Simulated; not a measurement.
# Ge4I: one candidate of a structure search, part 2 of 2

Aim: relax a trial structure of Ge4I and see where it ends.

DFT PBE, scalar-relativistic, plane waves, PAW. The steps go on from the part before.

## Step 4: Final relaxation

The end of the coarse run is made exact in the group found at a tolerance of 0.06 Å and reduced to its primitive cell.

input.yaml reads:

```yaml
crystal:
  lattice:
    - [-3.3055934254, 3.3055934254, 3.3055934254]
    - [3.3055934254, -3.3055934254, 3.3055934254]
    - [3.3055934254, 3.3055934254, -3.3055934254]
  atoms:
    - { symbol: Ge, position: [0.0, 0.0, 0.5] }
    - { symbol: Ge, position: [0.0, 0.5, 0.0] }
    - { symbol: Ge, position: [0.5, 0.0, 0.0] }
    - { symbol: Ge, position: [0.5, 0.5, 0.5] }
    - { symbol: I, position: [0.0, 0.0, 0.0] }
basis:
  ecutwfc: 420
kpoints:
  mp_grid: { grid: [8, 8, 8] }
hamiltonian:
  xc: pbe
scf:
  occupations: { method: gaussian, width: 0.1 }
output:
  forces: true
  stress: true
  eigenvalues: true
relax:
  adjacent_minimum: "off"
  f_tol: 0.01
  max_steps: 80
  cell: { stress_tol: 0.05 }
```

Command:

```bash
$ dft run input.yaml --threads 1 --pin off --max-ram 2048MiB --backend cpu --events-out ev --progress --plain --runs-dir out
```

The log of the run, cut to the lines that bear on the results:

```text
Warning: RAYON_NUM_THREADS=1 ignored (pool sized by the plan → 1); use --threads N
[...]
Pseudopotentials: kind: paw
Pseudopotential: Ge, paw, valence charge 14, recommended cutoff 420 eV (normal), Ge.paw
Pseudopotential: I, paw, valence charge 17, recommended cutoff 420 eV (normal), I.paw
Functional definition: PBE
[...]
Crystal: 5 atoms, lattice volume = 144.480 Å³
Basis set: ecut = 420 eV, 2899 PW (Γ), exchange–correlation on 80×80×80 points (8 copies of the dense FFT grid, shifted against one another)
Bands: 44, of which v1, the nominal top of the filled ones, is band 37 counted from 1 (36 counted from 0)
Symmetry: 48 space group operations
Space group: Im-3m (ITA 229), of the structure as read, at distance tolerance 5.2e-5 Å
k-points: 29 of 512
[...]
SCF iter   1: F=—  HF=-24688.031900 eV  |F-HF|=—  |Δ(HF+E_count)|=         —  Δρ=1.35e-3  dr2=4.47e-3  ethr=1.77e-3  ⟨swp⟩=7.4  Hψ=5081  notcnv=0  defer=1
[...]
  atom   5  I     -0.00000000     0.00000000     0.00000000
[...]
--- Stress (GPa, compression-positive) ---
       -0.003362      -0.000000       0.000000
       -0.000000      -0.003362       0.000000
        0.000000      -0.000000      -0.003362
  P = ⅓ Tr σ = -0.0034 GPa (-0.034 kbar)
--- Band table (eV; the first three rows and the last of 29) ---
[...]
--- Relaxed structure (2 steps of the walk, 2 accepted, 1 SCFs on fresh bases) ---
  F+E_penalty+E_count = -24688.03189432 eV   max|allowed force component| = 1.609e-29 eV/Å   (the final SCF, on the basis selected at the relaxed cell)
  cell:  # Å, volume = 145.6495 Å³
    - [-3.31448747752013, 3.31448747752013, 3.31448747752013]
    - [3.31448747752013, -3.31448747752013, 3.31448747752013]
    - [3.31448747752013, 3.31448747752013, -3.31448747752013]
  atoms:
    - { symbol: Ge, position: [0.0, 0.0, 0.5] }
    - { symbol: Ge, position: [0.0, 0.5, 0.0] }
    - { symbol: Ge, position: [0.5, 0.0, 0.0] }
    - { symbol: Ge, position: [0.5, 0.5, 0.5] }
    - { symbol: I, position: [5.689722598259559e-38, 2.4276149752574116e-37, 1.93450568340825e-37] }
```

It took 34 s on 1 thread of Arm Neoverse V1, shared host; peak memory 0.47 GiB.

The steps of the relaxation:

| step | E - E(step 1) (eV/cell) | largest force component (eV/Å) | pressure (GPa) | volume (Å³) |
| --- | --- | --- | --- | --- |
| 1 | 0.0000 | 0.0000 | 0.29 | 144.48 |
| 2 | -0.0009 | 0.0000 | 0.00 | 145.65 |
| 3 | -0.0010 | 0.0000 | 0.00 | 145.65 |

Step 1 is the start. Step 3 repeats the geometry before it on a plane-wave basis chosen anew for that cell, so its energy need not be comparable with the rows above.

Lengths and angles in the start's conventional setting:

|  | before | after | change |
| --- | --- | --- | --- |
| a (Å) | 6.611 | 6.629 | +0.3 % |
| b (Å) | 6.611 | 6.629 | +0.3 % |
| c (Å) | 6.611 | 6.629 | +0.3 % |
| volume (Å³/atom) | 28.90 | 29.13 | +0.8 % |
| shortest distance (Å) | 2.863 | 2.870 | +0.3 % |
| space group (0.01 Å) | Im-3m | Im-3m | same |

The run keeps the 48 symmetry operations of the start, so it could not have lowered the symmetry.

## Step 5: The same system, input altered

input.yaml, as its differences from that of step 4:

```diff
@@ -19,6 +19,8 @@
   occupations: { method: gaussian, width: 0.1 }
+  mixing: { algorithm: broyden, beta: 1.0, ndim: 1, preconditioner: none }
+  max_iter: 80
 output:
   forces: true
+  eigenvalues: true
   stress: true
-  eigenvalues: true
 relax:
```

Command:

```bash
$ dft run input.yaml --threads 1 --pin off --max-ram 2048MiB --backend cpu --events-out ev --progress --plain --runs-dir out
```

The log of the run, cut to the lines that bear on the results:

```text
Warning: RAYON_NUM_THREADS=1 ignored (pool sized by the plan → 1); use --threads N
[...]
Pseudopotentials: kind: paw
Pseudopotential: Ge, paw, valence charge 14, recommended cutoff 420 eV (normal), Ge.paw
Pseudopotential: I, paw, valence charge 17, recommended cutoff 420 eV (normal), I.paw
Functional definition: PBE
[...]
Crystal: 5 atoms, lattice volume = 144.480 Å³
Basis set: ecut = 420 eV, 2899 PW (Γ), exchange–correlation on 80×80×80 points (8 copies of the dense FFT grid, shifted against one another)
Bands: 44, of which v1, the nominal top of the filled ones, is band 37 counted from 1 (36 counted from 0)
Symmetry: 48 space group operations
Space group: Im-3m (ITA 229), of the structure as read, at distance tolerance 5.2e-5 Å
k-points: 29 of 512
[...]
SCF iter   1: F=—  HF=-24688.031926 eV  |F-HF|=—  |Δ(HF+E_count)|=         —  Δρ=1.35e-3  dr2=4.47e-3  ethr=1.77e-3  ⟨swp⟩=7.4  Hψ=5081  notcnv=0  defer=1
[...]
       -0.003340      -0.000000       0.000000
       -0.000000      -0.003340       0.000000
        0.000000       0.000000      -0.003340
  P = ⅓ Tr σ = -0.0033 GPa (-0.033 kbar)
--- Band table (eV; the first three rows and the last of 29) ---
[...]
--- Relaxed structure (2 steps of the walk, 2 accepted, 1 SCFs on fresh bases) ---
  F+E_penalty+E_count = -24688.03189434 eV   max|allowed force component| = 7.194e-29 eV/Å   (the final SCF, on the basis selected at the relaxed cell)
  cell:  # Å, volume = 145.6495 Å³
    - [-3.314486753878708, 3.314486753878708, 3.314486753878708]
    - [3.314486753878708, -3.314486753878708, 3.314486753878708]
    - [3.314486753878708, 3.314486753878708, -3.314486753878708]
  atoms:
    - { symbol: Ge, position: [0.0, 0.0, 0.49999999999999994] }
    - { symbol: Ge, position: [0.0, 0.49999999999999994, 0.0] }
    - { symbol: Ge, position: [0.49999999999999994, 0.0, 0.0] }
    - { symbol: Ge, position: [0.49999999999999994, 0.49999999999999994, 0.49999999999999994] }
    - { symbol: I, position: [-6.448352278027497e-38, 6.372489310050704e-37, 6.486283762015895e-37] }
```

It took 49 s on 1 thread of Arm Neoverse V1, shared host; peak memory 0.46 GiB.

## Step 6: A look at that input

The program finished normally. Convergence says nothing about whether the input makes sense.

Look at the input: scf.mixing.algorithm is broyden; scf.mixing.beta is 1.0; scf.mixing.ndim is 1; scf.mixing.preconditioner is none. The risk: mixing too aggressive. No harm here: the energy lies within 1 meV an atom of the sound run's. Several mixing settings were changed at once, so this run can't tell how much each is to blame.

The way back: delete scf.mixing.algorithm, scf.mixing.beta, scf.mixing.ndim and scf.mixing.preconditioner (the default then holds).

| run | ending | energy change | pressure (GPa) | gap (eV) | force (eV/Å) | cycles | time |
| --- | --- | --- | --- | --- | --- | --- | --- |
| step 4 | converged | 0 | 0.0 | 0.00 | 0.00 | - | 34 s |
| altered | converged | 0.0 meV/atom | 0.0 | 0.00 | 0.00 | - | 49 s |

With the changed mixing the energy agrees within 0.5 meV/atom. Cost: 49 s against 34 s.

## Step 7: What came out

This closing draws on all 2 parts. Changes of volume or cell count from the first structure of part 1.

```
                              quantity                                                                      value
symmetry at the end (tolerance 0.05 Å)                                                space group Im-3m (No. 229)
                     conventional cell  a = 6.629 Å, b = 6.629 Å, c = 6.629 Å, α = 90.00°, β = 90.00°, γ = 90.00°
                                volume                                                              29.13 Å³/atom
              energy over the elements                                                              +0.96 eV/atom
                       gap on the mesh                                                               none (metal)
```

**Reading.** The space group Im-3m (No. 229) is kept, and the volume per atom grows by 16.3 % from the first guess. With a positive formation energy it can't be a ground state. No finished test with a distortion of lower symmetry is shown, so the end may be a saddle point. The runs treat I without spin-orbit coupling. The final runs have no spin polarisation, so no magnetic state was tried and one may lie lower.
